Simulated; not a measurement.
# Ionisation of Zr⁺: one atom, several choices of relativity

How much does the choice of relativity matter for taking an electron from Zr⁺? Both Zr⁺ ([Kr] 4d2 5s1) and Zr²⁺ ([Kr] 4d2) are run for each choice.

The numbers are computed with a radial shooting solver on a logarithmic mesh, Libxc functionals (Kohn-Sham, PBE, spin-unpolarised, spherical densities), except any that are marked as measured or tabulated.

**1. The system**

- element: zirconium (Z = 40)
- charge: +1
- electrons: 39
- configuration: [Kr] 4d2 5s1
- ion: Zr²⁺, [Kr] 4d2
- choices: non-relativistic; scalar-relativistic; Dirac, 2j+1 shares; Dirac, low j first; scalar-relativistic, finite nucleus; Dirac, 2j+1 shares, finite nucleus; Dirac, c × 100; Dirac, c × 1.25; Dirac, c × 0.75

**2. non-relativistic: Zr⁺**

Input:

```text
Z 40
configuration [Kr] 4d2 5s1
relativity non-relativistic
functional pbe,pbe
spin unpolarised
nucleus point
```

**3. non-relativistic: Zr²⁺**

Input:

```text
Z 40
configuration [Kr] 4d2
relativity non-relativistic
functional pbe,pbe
spin unpolarised
nucleus point
```

**4. scalar-relativistic: Zr⁺**

Input:

```text
Z 40
configuration [Kr] 4d2 5s1
relativity scalar-relativistic
functional pbe,pbe
spin unpolarised
nucleus point
c 137.035999084
```

**5. scalar-relativistic: Zr²⁺**

Input:

```text
Z 40
configuration [Kr] 4d2
relativity scalar-relativistic
functional pbe,pbe
spin unpolarised
nucleus point
c 137.035999084
```

**6. Dirac, 2j+1 shares: Zr⁺**

Input:

```text
Z 40
configuration [Kr] 4d2 5s1
relativity Dirac
functional pbe,pbe
spin unpolarised
j_filling average
nucleus point
c 137.035999084
```

**7. Dirac, 2j+1 shares: Zr²⁺**

Changes since step 6:

```diff
@@ -1,3 +1,3 @@
 Z 40
-configuration [Kr] 4d2 5s1
+configuration [Kr] 4d2
 relativity Dirac
```

**8. Dirac, low j first: Zr⁺**

Input:

```text
Z 40
configuration [Kr] 4d2 5s1
relativity Dirac
functional pbe,pbe
spin unpolarised
j_filling energy
nucleus point
c 137.035999084
```

**9. Dirac, low j first: Zr²⁺**

Changes since step 8:

```diff
@@ -1,3 +1,3 @@
 Z 40
-configuration [Kr] 4d2 5s1
+configuration [Kr] 4d2
 relativity Dirac
```

**10. scalar-relativistic, finite nucleus: Zr⁺**

Input:

```text
Z 40
configuration [Kr] 4d2 5s1
relativity scalar-relativistic
functional pbe,pbe
spin unpolarised
nucleus finite rms 4.2694 fm
c 137.035999084
```

**11. scalar-relativistic, finite nucleus: Zr²⁺**

Changes since step 10:

```diff
@@ -1,3 +1,3 @@
 Z 40
-configuration [Kr] 4d2 5s1
+configuration [Kr] 4d2
 relativity scalar-relativistic
```

**12. Dirac, 2j+1 shares, finite nucleus: Zr⁺**

Input:

```text
Z 40
configuration [Kr] 4d2 5s1
relativity Dirac
functional pbe,pbe
spin unpolarised
j_filling average
nucleus finite rms 4.2694 fm
c 137.035999084
```

**13. Dirac, 2j+1 shares, finite nucleus: Zr²⁺**

Changes since step 12:

```diff
@@ -1,3 +1,3 @@
 Z 40
-configuration [Kr] 4d2 5s1
+configuration [Kr] 4d2
 relativity Dirac
```

**14. Dirac, c × 100: Zr⁺**

Input:

```text
Z 40
configuration [Kr] 4d2 5s1
relativity Dirac
functional pbe,pbe
spin unpolarised
j_filling average
nucleus point
c 13703.59991
```

**15. Dirac, c × 100: Zr²⁺**

Changes since step 14:

```diff
@@ -1,3 +1,3 @@
 Z 40
-configuration [Kr] 4d2 5s1
+configuration [Kr] 4d2
 relativity Dirac
```

**16. Dirac, c × 1.25: Zr⁺**

Input:

```text
Z 40
configuration [Kr] 4d2 5s1
relativity Dirac
functional pbe,pbe
spin unpolarised
j_filling average
nucleus point
c 171.295
```

**17. Dirac, c × 1.25: Zr²⁺**

Changes since step 16:

```diff
@@ -1,3 +1,3 @@
 Z 40
-configuration [Kr] 4d2 5s1
+configuration [Kr] 4d2
 relativity Dirac
```

**18. Dirac, c × 0.75: Zr⁺**

Input:

```text
Z 40
configuration [Kr] 4d2 5s1
relativity Dirac
functional pbe,pbe
spin unpolarised
j_filling average
nucleus point
c 102.777
```

**19. Dirac, c × 0.75: Zr²⁺**

Changes since step 18:

```diff
@@ -1,3 +1,3 @@
 Z 40
-configuration [Kr] 4d2 5s1
+configuration [Kr] 4d2
 relativity Dirac
```

Before running it: what results should come out? Wanted: for each run, relativity; E(Zr⁺); Δ-SCF; −ε(HOMO); <r> HOMO; error.

The runs gave:

```tsv
relativity	E(Zr⁺) (hartree)	Δ-SCF (eV)	−ε(HOMO) (eV)	<r> HOMO (bohr)	error (eV)
non-relativistic	-3540.20411	12.611	9.673	3.501	-0.52
scalar-relativistic	-3598.26873	12.940	9.945	3.428	-0.19
Dirac, 2j+1 shares	-3598.69368	12.940	9.926	2.145	-0.19
Dirac, low j first	-3598.69990	12.923	9.927	3.431	-0.21
scalar-relativistic, finite nucleus	-3598.22694	12.940	9.945	3.428	-0.19
Dirac, 2j+1 shares, finite nucleus	-3598.65183	12.940	9.926	2.145	-0.19
Dirac, c × 100	-3540.20972	12.611	9.673	3.501	-0.52
Dirac, c × 1.25	-3577.06321	12.817	9.842	3.455	-0.31
Dirac, c × 0.75	-3647.86676	13.225	9.639	2.182	+0.09
```

The NIST Atomic Spectra Database lists 13.130 eV (measured). The smallest miss is that of scalar-relativistic (-0.19 eV), the largest that of non-relativistic (-0.52 eV). Runs with a scaled speed of light are not ranked. The ionisation energies span 0.61 eV, the total energies of Zr⁺ 2930 eV (scaled speeds of light included): most of the change in the total cancels in the difference. From the non-relativistic level to Dirac, 2j+1 shares, finite nucleus the 1s level goes from -17427.5 to -17823.5 eV and the ionisation energy moves by +0.33 eV. Levels marked c × scale the speed of light and are no model of nature. Spin polarisation and multiplet splitting of open shells are left out at every level. The highest level changes shell from one choice to another, so −ε(HOMO) and Δ-SCF need not concern the same electron.

**Sources of the measured values.**

From NIST Atomic Spectra Database: ionisation energy of Zr⁺ 13.13 eV.

Timing: 18 timed runs behind this took 0.09 to 0.17 s of wall time each (median 0.13 s), on one thread (processor not recorded).
